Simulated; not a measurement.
# SiO2: P on a O site, part 2 of 3

Aim: put P on a O site into a supercell of SiO2, relax it, and see where its spin, its levels and any extra charge sit.

DFT PBE, scalar-relativistic, plane waves, PAW. The steps go on from the part before.

## 4. The neutral defect

Input file input.yaml:

```yaml
crystal:
  lattice:
    - [-4.982, 4.982, 6.963]
    - [4.982, -4.982, 6.963]
    - [4.982, 4.982, -6.963]
  atoms:
    - { symbol: Si, position: [0.156143958, 0.1740304757, 0.2844993257], spin: 0.2 }
    - { symbol: Si, position: [0.6601455734, 0.6470638921, 0.325145319] }
    - { symbol: Si, position: [0.6362754008, 0.1326493134, 0.7891996329] }
    - { symbol: Si, position: [0.1638611456, 0.6342588824, 0.812812272] }
    - { symbol: Si, position: [-0.0064996026, 0.25497999, -0.0404162976], spin: 0.2 }
    - { symbol: Si, position: [0.5435581832, 0.7174650724, 0.02114309] }
    - { symbol: Si, position: [0.5122628298, 0.2045855129, 0.4860645083] }
    - { symbol: Si, position: [0.0331364297, 0.728895613, 0.5287142124] }
    - { symbol: Si, position: [0.596556659, 0.0885150158, 0.1904584631] }
    - { symbol: Si, position: [0.0805798416, 0.6253329978, 0.2111736818] }
    - { symbol: Si, position: [0.0938218985, 0.1055681061, 0.6832821284] }
    - { symbol: Si, position: [0.6086996845, 0.5861697108, 0.7122662546] }
    - { symbol: Si, position: [0.4722239763, 0.2699263518, -0.002767915] }
    - { symbol: Si, position: [0.9816118933, 0.7944676825, 0.008789153] }
    - { symbol: Si, position: [0.9791237243, 0.2686243723, 0.4765473606] }
    - { symbol: Si, position: [0.4675160438, 0.7575914896, 0.5103983523] }
    - { symbol: P, position: [0.2392798599, 0.286171965, 0.1813528204], spin: 0.34 }
    - { symbol: O, position: [0.6614277613, 0.7150285093, 0.2059128391] }
    - { symbol: O, position: [0.6226703052, 0.1627176494, 0.6368078619] }
    - { symbol: O, position: [0.1574335859, 0.7011175894, 0.6897772612] }
    - { symbol: O, position: [-0.0001394328, 0.4421620958, 0.0139269778], spin: 0.2 }
    - { symbol: O, position: [0.5968080784, 0.901929115, 0.0745097142] }
    - { symbol: O, position: [0.5910922376, 0.3969359724, 0.5757810145] }
    - { symbol: O, position: [0.0998038371, 0.9208534748, 0.6109815221] }
    - { symbol: O, position: [0.7821308599, 0.2204208183, 0.3301449271] }
    - { symbol: O, position: [0.2803039581, 0.6951302299, 0.3290805759] }
    - { symbol: O, position: [0.2805373754, 0.237245887, 0.8475062844] }
    - { symbol: O, position: [0.7933445953, 0.7036768751, 0.8209739397] }
    - { symbol: O, position: [0.0808928821, 0.2902877394, 0.3957406286], spin: 0.2 }
    - { symbol: O, position: [0.5904533182, 0.7536837468, 0.4465056302] }
    - { symbol: O, position: [0.5765562414, 0.2628998164, 0.9098562422] }
    - { symbol: O, position: [0.1094297206, 0.7467949742, 0.95016626] }
    - { symbol: O, position: [0.4809470818, 0.1305424358, 0.0402986884] }
    - { symbol: O, position: [1.0040456359, 0.7467462144, 0.1525467236] }
    - { symbol: O, position: [1.0131336721, 0.1216954373, 0.5060260588] }
    - { symbol: O, position: [0.4774599822, 0.6400647852, 0.5833940852] }
    - { symbol: O, position: [0.517991077, 0.0933324533, 0.3026734154] }
    - { symbol: O, position: [0.0302531391, 0.6145816479, 0.3396376291] }
    - { symbol: O, position: [-0.0235516141, 0.1432683543, 0.7594648476], spin: 0.2 }
    - { symbol: O, position: [0.5689864119, 0.5955324473, 0.8567509727] }
    - { symbol: O, position: [0.3245136759, 0.1587649605, 0.4299581575], spin: 0.2 }
    - { symbol: O, position: [0.8495100592, 0.6744225113, 0.4762145003] }
    - { symbol: O, position: [0.8317929195, 0.1659940863, 0.9306208949], spin: 0.2 }
    - { symbol: O, position: [0.3535727402, 0.6504023314, 0.9467347378] }
    - { symbol: O, position: [0.5491846335, 0.4538109213, 0.1892076228] }
    - { symbol: O, position: [0.01699726, 0.991288524, 0.1159865523], spin: 0.2 }
    - { symbol: O, position: [0.0436422107, 0.4433041931, 0.6756182757] }
    - { symbol: O, position: [0.5214418797, 0.9471519869, 0.6845790505] }
magnetization:
  spin_polarized: true
basis:
  ecutwfc: 420
  fft_grid_basis: typed
kpoints:
  mp_grid: { grid: [2, 2, 2] }
hamiltonian:
  xc: pbe
  pseudopotentials: { kind: paw }
scf:
  occupations: { method: gaussian, width: 0.05 }
output:
  forces: true
  stress: false
  eigenvalues: true
  bader: true
  write_density: true
  volumetric_format: npy
  populations: true
```

Run with:

```sh
dft run input.yaml --threads 4 --pin off --max-ram 10240MiB --backend cpu --events-out ev --progress --plain --runs-dir out
```

Standard output:

```text
Warning: RAYON_NUM_THREADS=4 ignored (pool sized by the plan → 4); use --threads N
Engine: dft, aarch64-unknown-linux-gnu
Pseudopotentials: kind: paw
Pseudopotential: Si, paw, valence charge 4, recommended cutoff 420 eV (normal), Si.paw
Pseudopotential: P, paw, valence charge 5, recommended cutoff 420 eV (normal), P.paw
Pseudopotential: O, paw, valence charge 6, recommended cutoff 420 eV (normal), O.paw
Functional definition: PBE
  parameter kappa = 0.804
  parameter beta = 0.06672455060314922
  exchange = pbe_x(kappa = kappa, mu = beta*pi^2/3)
  correlation = pbe_c(beta = beta)
Crystal: 48 atoms, lattice volume = 691.296 Å³
Basis set: ecut = 420 eV, 13539 PW (Γ), exchange–correlation on 144×144×144 points (8 copies of the dense FFT grid, shifted against one another)
Bands: 177, of which v1, the nominal top of the filled ones, is band 128 counted from 1 (127 counted from 0)
Symmetry: 1 space group operations
Space group: P1 (ITA 1), of the structure as read, at distance tolerance 8.8e-5 Å
Magnetic group: BNS 1.1 (UNI 1), of the structure as read, at distance tolerance 8.8e-5 Å
k-points: 8
Non-local potential: Si, projectors of the file, l = 0: 2, l = 1: 2, l = 2: 2
Non-local potential: P, projectors of the file, l = 0: 2, l = 1: 2, l = 2: 2
Non-local potential: O, projectors of the file, l = 0: 2, l = 1: 2, l = 2: 1
PAW form: soft (Blöchl's): semilocal exchange-correlation on the pseudo side does not see the compensation charge
PAW one-centre angular grid: Si, 110 points (default); XC on 64 Gauss nodes
PAW one-centre angular grid: P, 110 points (default); XC on 64 Gauss nodes
PAW one-centre angular grid: O, 110 points (default); XC on 64 Gauss nodes
Initial density: superposition of atomic densities (chi_scale 0.1, normalization cell, long waves kept (reshape's long-wave potential 0.45 eV rms))
Starting moments: Σ|m| = 1.94 μB on 9 of 48 sites
Initial wavefunctions: pseudopotential atomic-orbital guess
Functional: x = pbe(κ = 0.804, μ = 0.2195149727645171), c = pbe(β = 0.06672455060314922)
SCF iter   1: F=—  HF=-28595.121334 eV  |F-HF|=—  |Δ(HF+E_count)|=         —  Δρ=6.02e-2 (↑5.68e-2 ↓6.02e-2)  dr2=8.76e1  dr2_m=2.86e-1  M=1.000 μB ∫|m|=1.125 μB  β_m=0.30  ethr=3.10e-3  ⟨swp⟩=6.2  Hψ=13087  notcnv=0  defer=290
preconditioner: auto → Resta (q_TF=auto, 2.310 Å⁻¹)  ε∞=2.7  [insulator: Δε(μ)=0.281 eV  Ē_g=17.315 eV  σ=0.050 eV  W_gap=1.00  n_scr=136 (ndim 8)  ℏωp=22.6 eV  f_vac=0.086  D(μ)=0.00/eV (n_scr^D=0)  ε∞_Penn≈2.7]
spin=Collinear: Resta preconditioning applied to the charge; magnetization (m = ρ↑ − ρ↓) channel mixes plain (no charge-response kernel on spin).
SCF iter   2: F=—  HF=-28574.104604 eV  |F-HF|=—  |Δ(HF+E_count)|=    2.10e1  Δρ=2.78e-2 (↑2.61e-2 ↓2.78e-2)  dr2=1.93e1  dr2_m=1.43e-1  M=1.000 μB ∫|m|=1.098 μB  β_m=0.30  ethr=3.10e-3  ⟨swp⟩=2.9  Hψ=5416  notcnv=0  defer=707
SCF iter   3: F=—  HF=-28569.935273 eV  |F-HF|=—  |Δ(HF+E_count)|=    4.17e0  Δρ=1.49e-2 (↑1.49e-2 ↓1.46e-2)  dr2=3.05e0  dr2_m=7.65e-2  M=1.000 μB ∫|m|=1.097 μB  β_m=0.30  ethr=3.10e-3  ⟨swp⟩=3.4  Hψ=4443  notcnv=0  defer=707
[... 5 lines left out ...]
spin-set hold released at iteration 7 (site moments contracting): the magnetisation degrees of freedom join the quasi-Newton model from the next iteration; the mixer history was flushed
[... 4 lines left out ...]
SCF iter  12: F=—  HF=-28569.919270 eV  |F-HF|=—  |Δ(HF+E_count)|=   1.84e-6  Δρ=5.16e-6 (↑5.15e-6 ↓5.16e-6)  dr2=5.56e-7  dr2_m=4.40e-9  M=1.000 μB ∫|m|=1.088 μB  β_m=0.73  ethr=5.00e-10  ⟨swp⟩=2.4  Hψ=4176  notcnv=0  defer=692
SCF iter  13: F=—  HF=-28569.919270 eV  |F-HF|=—  |Δ(HF+E_count)|=   6.31e-8  Δρ=1.25e-6 (↑1.01e-6 ↓1.25e-6)  dr2=2.62e-8  dr2_m=3.11e-9  M=1.000 μB ∫|m|=1.088 μB  β_m=0.82  ethr=3.92e-11  ⟨swp⟩=15.7  Hψ=20128  notcnv=0
SCF iter  14: F=-28569.919270 eV  HF=-28569.919270 eV  |F-HF|=5.02e-10  |Δ(HF+E_count)|=   2.75e-8  Δρ=4.25e-7 (↑4.25e-7 ↓3.96e-7)  dr2=3.62e-9  dr2_m=1.72e-10  M=1.000 μB ∫|m|=1.088 μB  ethr=1.03e-11  ⟨swp⟩=4.5  Hψ=7343  notcnv=0
SCF 1 converged in 14 iterations: F = -28569.919270 eV  dr2 = 3.62e-9
SCF converged after 14 iterations
Magnetization: 1.0000 μB (128.0000 up, 127.0000 down)
Absolute magnetization: 1.0910 μB (∫|ρ↑−ρ↓|, with the PAW one-centre terms)
Spin contamination: 0.0047 ħ² per cell (⟨S²⟩ above its minimum at these occupations)
Per-site moments (μB) at R_I (Å): [(-0.0008957213908230981, 0.670803921560038), (-1.0009009049287715e-5, 0.6676746792386032), (-6.674366124809336e-5, 0.6689446281668446), (-3.9984959127096374e-7, 0.6683153666474192), (-0.0017464325310504922, 0.6752468966718151), (4.309463068065491e-7, 0.6705104660563831), (1.7465747912512487e-5, 0.6659917872728439), (3.962765890039218e-6, 0.6680899956247984), (5.4179133808423107e-5, 0.66987123983822), (-5.2814554687817094e-5, 0.6696140970435566), (-4.7342240510556304e-5, 0.6669107036503024), (2.773555937917921e-5, 0.6682829337519133), (-2.900441143230466e-5, 0.6685774534393595), (5.578967780787965e-5, 0.6679188391639983), (0.00047636221721972835, 0.669744123820084), (1.4045799050617321e-5, 0.6681517472539515), (0.3449597945244059, 0.9107743028289391), (6.439613132007384e-6, 0.6710311166380103), (-9.39713590190186e-5, 0.6659917872728439), (0.0001498751108947139, 0.6699479099186635), (0.015073841563453089, 0.6737412792940022), (3.303574425470421e-5, 0.6702881661887565), (0.00014267192138986662, 0.6685684547762135), (0.00019407335839265915, 0.6669107036503024), (0.0001805937862272238, 0.669744123820084), (0.0038484103578595406, 0.6690994610226227), (0.001991268940138652, 0.6699809275018739), (0.000336878569389774, 0.6682829337519133), (0.008274301074889504, 0.673411818230438), (3.196277155236681e-5, 0.6676746792386032), (0.0001599584475370247, 0.6697177406471216), (0.0001727758020760679, 0.6683153666474192), (0.004635355840388204, 0.66987123983822), (0.0004217064875389166, 0.6696140970435566), (0.0008238645708750474, 0.6703268272026196), (0.010095380324247453, 0.6717645530320853), (0.002482958645999612, 0.670589114213002), (0.0011419653728778154, 0.670079333900477), (0.016375070705867956, 0.6727128113711087), (9.782446050602907e-5, 0.669960965004058), (0.0027536722915153674, 0.6756834519568116), (3.805972358780366e-5, 0.6695949283077233), (0.000988846467331093, 0.6739120549453388), (3.1152314554654346e-6, 0.6698081500050225), (-0.0002625568885456448, 0.6685014915371408), (0.011341734930066284, 0.6679188391639983), (2.784997144525747e-5, 0.6712103826417914), (0.00020044780730379264, 0.6712794581597294)]
Free energy (F): -28569.919270 eV
Harris-Foulkes:  -28569.919270 eV  (|F-HF|=5.02e-10)
Internal energy: -28569.919270 eV  (E = F + TS)
E sigma→0 (E₀):  -28569.919270 eV
Fermi energy:    3.609039 eV
--- Per-component energies (eV) ---
  E_band       = -1318.771731
  E_kinetic    = 6317.058012
  E_local      = -17223.378458  (includes V_loc(G=0)·N_el)
  E_nonlocal   = 1906.528478
  E_hartree    = 6314.278443
  E_xc         = -3251.843014
  E_vxc        = -3754.582621  (∫ρ·V_xc dr)
  E_paw        = -13707.347767  (= ΣΔE_a)
  E_vpaw       = -1193.037202  (= ΣTr[D̂ρ^β])
  E_aug_tail   = 0.080228  (compensation charges beyond the density's cutoff)
  E_ewald      = -8925.295192
  E_smearing   = -0.000000  (= −TS)
  E_closure    = 0.000000  (closes the sum)
  Σ components = -28569.919270   (vs F -28569.919270, Δ=0.00e0)
--- Forces (eV/Å), atoms counted from 1 ---
  atom   1  Si    -0.01183480     0.02751693    -0.00956015
  atom   2  Si     0.00329523     0.00708203     0.00382552
  atom   3  Si    -0.01332672    -0.01568880     0.01758660
  atom   4  Si     0.01066584     0.00020534     0.01822745
  atom   5  Si    -0.00095413    -0.04645374     0.02347565
  atom   6  Si    -0.00511793     0.00360231     0.00066190
  atom   7  Si     0.00470848     0.00227296    -0.00296696
  atom   8  Si     0.00710918     0.01443614    -0.00396806
  atom   9  Si    -0.00486932    -0.00262037    -0.00781756
  atom  10  Si    -0.00683490     0.00173639     0.00417080
  atom  11  Si    -0.00196002    -0.02719416    -0.01494755
  atom  12  Si    -0.00434938    -0.00566663    -0.01784628
  atom  13  Si     0.00723388     0.01085868    -0.00265386
  atom  14  Si     0.02065018     0.04105389     0.00317637
  atom  15  Si    -0.01797337     0.01001925    -0.00468348
  atom  16  Si    -0.01756687    -0.00932581    -0.00490798
  atom  17  P      0.00974708     0.02045222    -0.01629466
  atom  18  O     -0.00815807    -0.01935915     0.00016313
  atom  19  O      0.00380818     0.00759053    -0.02808175
  atom  20  O     -0.00237132    -0.02756031     0.00460007
  atom  21  O     -0.00321827     0.01254155    -0.00500481
  atom  22  O     -0.00142220    -0.00403677    -0.00333550
  atom  23  O      0.01046758    -0.00744126     0.01311654
  atom  24  O      0.02242468    -0.02390139     0.02427584
  atom  25  O      0.00295023     0.01534808     0.00935505
  atom  26  O      0.01166157    -0.00002875    -0.01260566
  atom  27  O     -0.00133901    -0.01315387    -0.00013204
  atom  28  O      0.00413163     0.01693011     0.00706700
  atom  29  O      0.01693435    -0.00938467    -0.01926162
  atom  30  O     -0.01030180     0.00190178    -0.00112412
  atom  31  O     -0.00173837     0.00026863    -0.01181898
  atom  32  O      0.01681175    -0.01455610    -0.03442920
  atom  33  O      0.00521402     0.00571072     0.00991759
  atom  34  O     -0.00939678    -0.03462212     0.03620178
  atom  35  O      0.02924933     0.03276314    -0.03017168
  atom  36  O      0.00380775     0.01337910     0.01104982
  atom  37  O     -0.00107361     0.00234527     0.00448009
  atom  38  O      0.00784586     0.00020919     0.01362252
  atom  39  O     -0.03958778     0.01085203     0.03006155
  atom  40  O      0.01842784     0.00690206     0.00197980
  atom  41  O      0.00163406    -0.00326222     0.01982080
  atom  42  O     -0.00027804    -0.00673293    -0.00827723
  atom  43  O     -0.00624464     0.00805109    -0.00279894
  atom  44  O      0.00139405     0.00300788     0.00092510
  atom  45  O     -0.00807384    -0.00083184     0.00160343
  atom  46  O     -0.04859103    -0.01169978    -0.02509586
  atom  47  O     -0.00502109     0.00260925     0.00166050
  atom  48  O      0.01143333     0.00386664     0.00675461
  max |Σ_I F_I| component: 7.48e-6 eV/Å
--- Band table (eV; the first three rows and the last of 16) ---
[... 4 lines left out ...]
--- Löwdin populations: 48 sites ---
  site symbol       q [e]    m [muB]
     0     Si      2.5177     0.0107
     1     Si      2.1968    -0.0001
     2     Si      2.2082    -0.0002
     3     Si      2.1980    -0.0000
     4     Si      2.5198     0.0032
     5     Si      2.1995     0.0000
     6     Si      2.2193    -0.0007
     7     Si      2.2005     0.0000
     8     Si      2.1998    -0.0003
     9     Si      2.2143    -0.0005
    10     Si      2.2086    -0.0009
    11     Si      2.2039    -0.0001
    12     Si      2.2107    -0.0005
    13     Si      2.1994    -0.0002
    14     Si      2.2073     0.0001
    15     Si      2.2030    -0.0005
    16      P      5.1436     0.8830
    17      O      6.7902     0.0000
    18      O      6.7901    -0.0001
    19      O      6.7901     0.0001
    20      O      6.7790     0.0179
    21      O      6.7902     0.0000
    22      O      6.7912     0.0003
    23      O      6.7923     0.0002
    24      O      6.7890     0.0002
    25      O      6.7917     0.0041
    26      O      6.7912     0.0023
    27      O      6.7891     0.0004
    28      O      6.7797     0.0099
    29      O      6.7922     0.0000
    30      O      6.7878     0.0002
    31      O      6.7945     0.0001
    32      O      6.7873     0.0049
    33      O      6.7874     0.0004
    34      O      6.7879     0.0010
    35      O      6.7873     0.0107
    36      O      6.7915     0.0026
    37      O      6.7901     0.0012
    38      O      6.7775     0.0197
    39      O      6.7900     0.0001
    40      O      6.7812     0.0043
    41      O      6.7909     0.0000
    42      O      6.7761     0.0019
    43      O      6.7912     0.0000
    44      O      6.7913    -0.0002
    45      O      6.7796     0.0138
    46      O      6.7876     0.0001
    47      O      6.7872     0.0002
  spilling = 0.013832 (of n_electrons = 255.000000)
--- Bader charges: 48 sites ---
  site symbol  charge [e]  shift [e]    m [muB]
     0     Si      3.0327     0.0127     0.0050
     1     Si      3.2981     0.0103     0.0000
     2     Si      3.2897     0.0108    -0.0001
     3     Si      3.2978     0.0106     0.0000
     4     Si      3.0238     0.0129     0.0017
     5     Si      3.2956     0.0107     0.0000
     6     Si      3.2918     0.0105     0.0000
     7     Si      3.2976     0.0104     0.0000
     8     Si      3.2967     0.0107     0.0001
     9     Si      3.2917     0.0108     0.0000
    10     Si      3.2953     0.0104     0.0000
    11     Si      3.2965     0.0107     0.0001
    12     Si      3.2977     0.0107    -0.0001
    13     Si      3.2977     0.0103     0.0001
    14     Si      3.2900     0.0108     0.0006
    15     Si      3.2974     0.0104     0.0000
    16      P     -1.1165     0.0094     0.8602
    17      O     -1.6471     0.0054     0.0000
    18      O     -1.6491     0.0050    -0.0001
    19      O     -1.6470     0.0054     0.0003
    20      O     -1.6393     0.0053     0.0214
    21      O     -1.6472     0.0054     0.0001
    22      O     -1.6518     0.0053     0.0003
    23      O     -1.6542     0.0047     0.0008
    24      O     -1.6490     0.0053     0.0003
    25      O     -1.6543     0.0052     0.0083
    26      O     -1.6520     0.0053     0.0038
    27      O     -1.6490     0.0053     0.0006
    28      O     -1.6424     0.0055     0.0132
    29      O     -1.6493     0.0047     0.0000
    30      O     -1.6470     0.0054     0.0002
    31      O     -1.6534     0.0052     0.0008
    32      O     -1.6489     0.0054     0.0086
    33      O     -1.6444     0.0054     0.0007
    34      O     -1.6444     0.0054     0.0012
    35      O     -1.6476     0.0054     0.0173
    36      O     -1.6508     0.0053     0.0051
    37      O     -1.6486     0.0054     0.0030
    38      O     -1.6399     0.0054     0.0231
    39      O     -1.6474     0.0054     0.0001
    40      O     -1.6450     0.0054     0.0051
    41      O     -1.6470     0.0054     0.0000
    42      O     -1.6397     0.0056     0.0014
    43      O     -1.6480     0.0053     0.0000
    44      O     -1.6545     0.0053    -0.0008
    45      O     -1.6428     0.0051     0.0171
    46      O     -1.6461     0.0054     0.0000
    47      O     -1.6461     0.0054     0.0004
  estimated error of the sums over rays = 5.1e-4 e
```

Run time: 5.6 min. Hardware: 4 threads of Arm Neoverse N1, shared host; peak memory 3.4 GiB.

Spin density, up less down.

Spin density, up less down in a lattice plane of the grid's cell (edges 9.91 and 9.91 Å, at 0.181 of the third edge), which holds Si and P and O.

Values in 10⁻³ e/Å³, 12 rows by 12 columns:
```
  0.75   0.03  -0.03  -0.03  -0.01  -0.01   0   0   0   0   0.01   0.11
  0.08   0.01   0   0   0   0   0   0   0   0   0   0.00
  0.38   0.03   0.01   0.01   0   0   0   0   0   0   0   0.00
  0.05   0.05  -0.02  -0.01   0   0   0   0  -0.01   0   0.01   0.00
 -0.11   0.08   0.02  -0.06  -0.01   0   0  -0.02  -0.01   0   0.01   0.03
 -0.12  -0.88   0.73   1.67   0.38   0  -0.04  -0.15  -0.04   0   0  -0.01
  0.25   6.82  36.39  33.39   1.20  -0.35  -0.47   0.14  -0.01   0   0  -0.01
  1.02  19.48 136.35  62.19 -13.32  -1.21  -0.04   0.01   0   0  -0.01   0.00
  0.04   1.92  -0.16  87.01  45.46   2.03  -0.13   0.01   0.03   0   0  -0.01
 -0.31  -4.26  19.81  75.47  25.49   1.41  -0.02  -0.05   0.07   0   0   0.00
 -0.23   0.35   5   7.99   2.62  -0.05   0.28   0.01   0.01   0  -0.01   0.00
  5.78   0.59  -0.18   0.17   0.02  -0.02  -0.04   0   0   0   0   0.32
```
Columns run along the first of these edges and rows up along the second, over one cell in 12 and 12 even steps from the bottom left corner. Atoms in the plane (fractional): Si at (0.60, 0.09), P at (0.24, 0.29), O at (0.55, 0.45).

*What does the spin density show?*

The supercell carries 1.0 μB. The unpaired spin is localised: about 90 % lies on the atoms within 3.2 Å of the site, which are 15 % of all atoms; mostly on one P atom 1.2 Å from the site (85 %).

Density of the defect cell less that of the perfect one in a lattice plane of the grid's cell (edges 9.91 and 9.91 Å, at 0.181 of the third edge), which holds Si and P and O.

Ten even steps from '0' (-5.92 e/Å³) to '9' (5.33 e/Å³):
```
103455555555555555555554
444555555555555555555555
555555555555555555555555
875555555555555555555556
996555555555554445555556
665555555555554455555555
555555555555555555555555
555555555555555555555555
555555555555445555555555
554445555554334555555555
554445555555456555555555
555555555555566555555555
555555555555555555555555
555555555555555555555555
554224555555545555555555
553004555555445555555555
554345555555555555555555
555555555555555555555555
566555555555555555555555
334555555555555555555554
```
Columns run along the first of these edges and rows up along the second, over one cell in 24 and 20 even steps from the bottom left corner. Atoms in the plane (fractional): Si at (0.60, 0.09), P at (0.24, 0.29), O at (0.55, 0.45).

(Part 2 of 3 ends here.)
